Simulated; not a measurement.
# C₂H₁₀AsBO: one molecule under many settings, part 2 of 2

Gaussian basis; the settings change from run to run. Earlier steps stand in the parts before.

## Step 6: rPW86-PBE/aug-cc-pVTZ

Contents of in.yaml:

```yaml
crystal:
  periodic: [false, false, false]
  atoms:
    - {symbol: C, position_ang: [-1.118776, -0.381780, 1.628655]}
    - {symbol: B, position_ang: [-0.136870, -0.846558, 0.489665]}
    - {symbol: C, position_ang: [1.421798, -0.809170, 0.663282]}
    - {symbol: O, position_ang: [-0.612753, -1.300152, -0.708331]}
    - {symbol: As, position_ang: [0.024790, 1.945253, -1.701721]}
    - {symbol: H, position_ang: [-1.109260, 0.714207, 1.668078]}
    - {symbol: H, position_ang: [-0.792076, -0.721699, 2.615221]}
    - {symbol: H, position_ang: [-2.158361, -0.692232, 1.486217]}
    - {symbol: H, position_ang: [1.960731, -0.974212, -0.271309]}
    - {symbol: H, position_ang: [1.755034, 0.134828, 1.104471]}
    - {symbol: H, position_ang: [1.727255, -1.592281, 1.367844]}
    - {symbol: H, position_ang: [-1.572679, -1.321160, -0.742297]}
    - {symbol: H, position_ang: [0.340990, 3.192287, -2.516449]}
    - {symbol: H, position_ang: [1.189549, 1.175408, -2.299127]}
    - {symbol: H, position_ang: [-0.941270, 1.426363, -2.754597]}
basis:
  gaussian: {orbitals: aug-cc-pVTZ}
hamiltonian: {xc: {name: rPW86-PBE}}
```

Started as:

```
> dft run in.yaml --threads 4 --pin off --events-out ev --progress --plain --max-ram 11315MiB
```

Log:

```text
Functional definition: rPW86-PBE
  name "rPW86-PBE"
  cite "Murray, Lee & Langreth, J. Chem. Theory Comput. 5, 2754 (2009) doi:10.1021/ct900365q"
  cite "Perdew, Burke & Ernzerhof, Phys. Rev. Lett. 77, 3865 (1996) doi:10.1103/PhysRevLett.77.3865"
  parent pbe
  exchange = rpw86_x
  correlation = pbe_c
1905 factors; their error is unknown
mean field evaluation 1: about -65817.3651 eV, gradient 1.0e2 eV
mean field evaluation 2: about -65728.8703 eV, gradient 1.9e2 eV
mean field evaluation 4: about -65839.3843 eV, gradient 1.7e1 eV
mean field evaluation 8: about -65840.0356 eV, gradient 1.6e-1 eV
mean field evaluation 16: about -65839.9870 eV, gradient 8.4e-4 eV
mean field -65839.98703343 eV, -2419.5748955326 hartree, gradient 5.8e-5 eV, S^2 0.000000; 0 other end points of the search recorded, 0 dependent functions left out
reference -65839.98723576 eV, -2419.5749029679 hartree; 34, 34 occupied and 439, 439 virtual orbitals, 1905 factors
Total energy: -65839.98723576 eV, -2419.5749029679 hartree
```

Wall time 20 s (4 threads of Arm Neoverse V1, shared host); peak memory 1.2 GiB.

## Step 7: B3LYP/cc-pVDZ

This run has D4 dispersion.

Changes to in.yaml since step 6:

```diff
@@ -19,3 +19,3 @@
 basis:
-  gaussian: {orbitals: aug-cc-pVTZ}
-hamiltonian: {xc: {name: rPW86-PBE}}
+  gaussian: {orbitals: cc-pVDZ}
+hamiltonian: {xc: {name: B3LYP}, dispersion: d4}
```

Same command.

Log, shortened:

```text
Functional definition: B3LYP
  name "B3LYP"
  cite "Stephens, Devlin, Chabalowski & Frisch, J. Phys. Chem. 98, 11623 (1994) doi:10.1021/j100096a001"
  cite "Becke, Phys. Rev. A 38, 3098 (1988) doi:10.1103/PhysRevA.38.3098"
  cite "Lee, Yang & Parr, Phys. Rev. B 37, 785 (1988) doi:10.1103/PhysRevB.37.785"
  cite "Vosko, Wilk & Nusair, Can. J. Phys. 58, 1200 (1980) doi:10.1139/p80-159"
[...]
1281 factors; integrals over basis functions are off by at most 1.3e-3 eV
[...]
mean field -65804.17496896 eV, -2418.2588264374 hartree, gradient 2.1e-5 eV, S^2 0.000000; 0 other end points of the search recorded, 0 dependent functions left out
reference -65804.17524571 eV, -2418.2588366079 hartree; 34, 34 occupied and 99, 99 virtual orbitals, 1281 factors
Total energy: -65804.61092880 eV, -2418.2748476661 hartree
```

Wall time 2.1 s (4 threads of Arm Neoverse V1, shared host).

## Step 8: rPW86-PBE/aug-cc-pVDZ

Options: a point charge of 0.50 e beside it, high accuracy.

Changes to in.yaml since step 7:

```diff
@@ -19,3 +19,4 @@
 basis:
-  gaussian: {orbitals: cc-pVDZ}
-hamiltonian: {xc: {name: B3LYP}, dispersion: d4}
+  gaussian: {orbitals: aug-cc-pVDZ, point_charges: [{charge: 0.50, position_ang: [6.479, -0.147, 0.294]}]}
+hamiltonian: {xc: {name: rPW86-PBE}}
+accuracy: high
```

The command is unchanged.

Log:

```text
Functional definition: rPW86-PBE
  name "rPW86-PBE"
  cite "Murray, Lee & Langreth, J. Chem. Theory Comput. 5, 2754 (2009) doi:10.1021/ct900365q"
  cite "Perdew, Burke & Ernzerhof, Phys. Rev. Lett. 77, 3865 (1996) doi:10.1103/PhysRevLett.77.3865"
  parent pbe
  exchange = rpw86_x
  correlation = pbe_c
4341 factors; integrals over basis functions are off by at most 4.8e-9 eV
mean field evaluation 1: about -65814.7400 eV, gradient 9.8e1 eV
mean field evaluation 2: about -65743.5950 eV, gradient 1.8e2 eV
mean field evaluation 4: about -65835.7456 eV, gradient 1.8e1 eV
mean field evaluation 8: about -65836.4662 eV, gradient 4.1e-1 eV
mean field evaluation 16: about -65836.4667 eV, gradient 3.7e-5 eV
mean field -65836.46669413 eV, -2419.4455254493 hartree, gradient 6.6e-8 eV, S^2 0.000000; 0 other end points of the search recorded, 0 dependent functions left out
reference -65836.46672197 eV, -2419.4455264726 hartree; 34, 34 occupied and 184, 184 virtual orbitals, 4341 factors
Total energy: -65836.46672197 eV, -2419.4455264726 hartree
```

Wall time 33 s (4 threads of Arm Neoverse V1, shared host); peak memory 1.7 GiB.

## Step 9: RPBE/6-31G

This run has a point charge of 0.50 e beside it.

Changes to in.yaml since step 8:

```diff
@@ -19,4 +19,4 @@
 basis:
-  gaussian: {orbitals: aug-cc-pVDZ, point_charges: [{charge: 0.50, position_ang: [6.479, -0.147, 0.294]}]}
-hamiltonian: {xc: {name: rPW86-PBE}}
-accuracy: high
+  gaussian: {orbitals: 6-31G, point_charges: [{charge: 0.50, position_ang: [6.857, -0.323, 0.079]}]}
+hamiltonian: {xc: {name: RPBE}}
+output: {forces: true}
```

Launched as before.

Log, shortened:

```text
Functional definition: RPBE
  name "RPBE"
  cite "Hammer, Hansen & Nørskov, Phys. Rev. B 59, 7413 (1999) doi:10.1103/PhysRevB.59.7413"
  cite "Perdew, Burke & Ernzerhof, Phys. Rev. Lett. 77, 3865 (1996) doi:10.1103/PhysRevLett.77.3865"
[...]
1025 factors; integrals over basis functions are off by at most 3.1e-4 eV
[...]
mean field -65788.78190297 eV, -2417.6931416962 hartree, gradient 7.3e-5 eV, S^2 0.000000; 0 other end points of the search recorded, 0 dependent functions left out
[...]
reference -65788.78193740 eV, -2417.6931429614 hartree; 34, 34 occupied and 51, 51 virtual orbitals, 1025 factors
Total energy: -65788.78193740 eV, -2417.6931429614 hartree
Atom 0 at    -1.118776    -0.381780     1.628655 Å, force     0.012059     0.014631     0.026607 eV/Å
Atom 1 at    -0.136870    -0.846558     0.489665 Å, force     0.529860     0.388698     1.108817 eV/Å
[...]
Atom 5 at    -1.109260     0.714207     1.668078 Å, force    -0.026430     0.417987     0.030484 eV/Å
Atom 6 at    -0.792076    -0.721699     2.615221 Å, force     0.098588    -0.157459     0.374171 eV/Å
Atom 7 at    -2.158361    -0.692232     1.486217 Å, force    -0.408458    -0.120181    -0.021247 eV/Å
Atom 8 at     1.960731    -0.974212    -0.271309 Å, force     0.182928    -0.071877    -0.380960 eV/Å
Atom 9 at     1.755034     0.134828     1.104471 Å, force     0.105260     0.389760     0.157466 eV/Å
Atom 10 at     1.727255    -1.592281     1.367844 Å, force     0.120783    -0.327345     0.272592 eV/Å
Atom 11 at    -1.572679    -1.321160    -0.742297 Å, force    -1.250532    -0.136885    -0.321689 eV/Å
Atom 12 at     0.340990     3.192287    -2.516449 Å, force     0.111426     0.470107    -0.266951 eV/Å
Atom 13 at     1.189549     1.175408    -2.299127 Å, force     0.422547    -0.280930    -0.196510 eV/Å
Atom 14 at    -0.941270     1.426363    -2.754597 Å, force    -0.342479    -0.179153    -0.334008 eV/Å
Dipole moment:    -0.345592     0.048030     0.000452 e Å
```

It took 1.4 s on 4 threads of Arm Neoverse V1, shared host.

Largest force 1.366 eV/Å, dipole 1.68 D.

## Step 10: B2PLYP/def2-mTZVP

Options: coordinates scaled by 1.05.

Contents of in.yaml:

```yaml
crystal:
  periodic: [false, false, false]
  atoms:
    - {symbol: C, position_ang: [-1.174715, -0.400869, 1.710087]}
    - {symbol: B, position_ang: [-0.143713, -0.888886, 0.514148]}
    - {symbol: C, position_ang: [1.492887, -0.849628, 0.696446]}
    - {symbol: O, position_ang: [-0.643390, -1.365160, -0.743747]}
    - {symbol: As, position_ang: [0.026029, 2.042515, -1.786807]}
    - {symbol: H, position_ang: [-1.164723, 0.749917, 1.751482]}
    - {symbol: H, position_ang: [-0.831679, -0.757784, 2.745983]}
    - {symbol: H, position_ang: [-2.266279, -0.726844, 1.560528]}
    - {symbol: H, position_ang: [2.058767, -1.022923, -0.284874]}
    - {symbol: H, position_ang: [1.842786, 0.141570, 1.159695]}
    - {symbol: H, position_ang: [1.813618, -1.671895, 1.436236]}
    - {symbol: H, position_ang: [-1.651313, -1.387217, -0.779412]}
    - {symbol: H, position_ang: [0.358039, 3.351901, -2.642272]}
    - {symbol: H, position_ang: [1.249026, 1.234178, -2.414083]}
    - {symbol: H, position_ang: [-0.988334, 1.497681, -2.892327]}
basis:
  gaussian: {orbitals: def2-mTZVP}
hamiltonian: {xc: {name: B2PLYP}}
output: {forces: true}
```

Launched as before.

Log, shortened:

```text
Functional definition: B2PLYP
  name "B2PLYP"
  cite "Grimme, J. Chem. Phys. 124, 034108 (2006) doi:10.1063/1.2148954"
  cite "Becke, Phys. Rev. A 38, 3098 (1988) doi:10.1103/PhysRevA.38.3098"
  cite "Lee, Yang & Parr, Phys. Rev. B 37, 785 (1988) doi:10.1103/PhysRevB.37.785"
[...]
1477 factors; integrals over basis functions are off by at most 1.2e-3 eV
[...]
mean field -65780.68138798 eV, -2417.3954532611 hartree, gradient 6.6e-6 eV, S^2 0.000000; 0 other end points of the search recorded, 0 dependent functions left out
13 core orbitals not correlated: weight in the atoms' cores, before any rotation towards them, 1.000 or more for the frozen orbitals, at most 0.000 for the correlated occupied ones
reference -65780.68161196 eV, -2417.3954614923 hartree; 21, 21 occupied and 113, 113 virtual orbitals, 1477 factors
second order -26.28816689 eV of doubles, -0.00000000 eV of singles
[...]
Atom 5 at    -1.164723     0.749917     1.751482 Å, force    -0.039978    -1.620287    -0.045691 eV/Å
Atom 6 at    -0.831679    -0.757784     2.745983 Å, force    -0.495302     0.489125    -1.492973 eV/Å
Atom 7 at    -2.266279    -0.726844     1.560528 Å, force     1.571752     0.448864     0.203390 eV/Å
Atom 8 at     2.058767    -1.022923    -0.284874 Å, force    -0.830427     0.258370     1.422380 eV/Å
Atom 9 at     1.842786     0.141570     1.159695 Å, force    -0.513235    -1.407737    -0.688206 eV/Å
Atom 10 at     1.813618    -1.671895     1.436236 Å, force    -0.443772     1.147265    -1.055998 eV/Å
Atom 11 at    -1.651313    -1.387217    -0.779412 Å, force     1.810260     0.082928     0.187920 eV/Å
Atom 12 at     0.358039     3.351901    -2.642272 Å, force    -0.227185    -0.941398     0.583641 eV/Å
Atom 13 at     1.249026     1.234178    -2.414083 Å, force    -0.888025     0.598826     0.416120 eV/Å
Atom 14 at    -0.988334     1.497681    -2.892327 Å, force     0.747939     0.398363     0.768532 eV/Å
Dipole moment:    -0.228920     0.041998     0.105308 e Å
```

It took 9 s on 4 threads of Arm Neoverse V1, shared host.

Largest force 2.137 eV/Å, dipole 1.23 D.

## Step 11: The runs in one table

```tsv
level	charge	multiplicity	geometry	functions	energy (eV)	time
RPBE/def2-TZVPD	0	1	shaken	295	-65801.492	2.7 s
MP2/def2-mTZVP	1	2	relaxed	147	-65737.795	5.5 s
B2GP-PLYP/def2-SVP	0	1	relaxed, point charge	138	-65771.256	7.5 s
r2SCAN/pcseg-2	0	1	shaken	303	-65798.407	8.5 s
rPW86-PBE/aug-cc-pVTZ	0	1	relaxed	473	-65839.987	20 s
B3LYP/cc-pVDZ	0	1	relaxed	133	-65804.611	2.1 s
rPW86-PBE/aug-cc-pVDZ	0	1	relaxed, point charge	218	-65836.467	33 s
RPBE/6-31G	0	1	relaxed, point charge	85	-65788.782	1.4 s
B2PLYP/def2-mTZVP	0	1	scaled	147	-65787.779	9 s
```

## Step 12: What came out

This closing draws on all 2 parts.

| quantity | value |
| --- | --- |
| runs | 9 |
| quickest | RPBE/6-31G, 1.4 s |
| slowest | rPW86-PBE/aug-cc-pVDZ, 33 s |
| spread of total energies, same state and geometry | 35.4 eV |

**Reading.** rPW86-PBE/aug-cc-pVDZ took 22 times as long as RPBE/6-31G. The jobs differ in tasks and options as well as level. The totals spread over 35 eV; they can't be compared across methods or bases.
